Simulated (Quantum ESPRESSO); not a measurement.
MoRh under changes of volume

One of the cells (15.015 Å³/atom); the others are scaled copies at fixed shape and fractional positions:

```
Rh Mo
1.0
     2.79543    0.00000    0.00000
    -1.39772    2.42092    0.00000
     0.00000    0.00000    4.43737
Rh Mo
1 1
Direct
  0.33333 0.66667 0.00000
  0.00000 0.00000 0.50000
```

The cell comes from a database or a generator and needn't be the stable form of this composition.

```yaml
Program: Quantum ESPRESSO 7.5
Functional: LDA
Potentials_or_basis: GBRV 1.5 LDA
Cutoff: 612 eV
Density_cutoff: 4898 eV
k_mesh: 11 × 11 × 6
Occupations: fermi-dirac, width 0.05 eV
Spin: no spin polarisation
```

| volume (Å³/atom) | energy over the lowest point (meV/atom) | pressure (GPa) |
| --- | --- | --- |
| 14.114 | 0.00 | -1.6 |
| 14.414 | 8.30 | -7.6 |
| 14.715 | 27.28 | -13.0 |
| 15.015 | 55.75 | -17.7 |
| 15.315 | ? | ? |
| 15.616 | 136.76 | -25.6 |
| 15.916 | 187.50 | -28.9 |

Q: What does the run at 15.315 Å³/atom give?

A: Energy over the lowest point 92.54 meV/atom; pressure -21.9 GPa.

Worked out: A Birch-Murnaghan fit of order 3 (a polynomial in V^(-2/3)) to the other rows has its minimum at 14.05 Å³/atom, just outside them, with B0 = V·E''(V) = 308 GPa and B' = 4.7 at fixed shape and positions, which overstates the stiffness. It gives 92.47 meV/atom at 15.315 Å³/atom, against the run's 92.54, and -dE/dV = -21.7 GPa, against -21.9.

Energies are extrapolated to zero smearing.

Run times: 7 timed runs behind this (LDA single point; inputs of 2 atoms) took 13 to 16 s of wall time each (median 14 s), on 2 MPI ranks of Arm Neoverse V2. Launch command: `OMP_NUM_THREADS=1 mpirun -n 2 pw.x -nk 2 -in pw.in > pw.out`. The hosts were shared with other jobs.
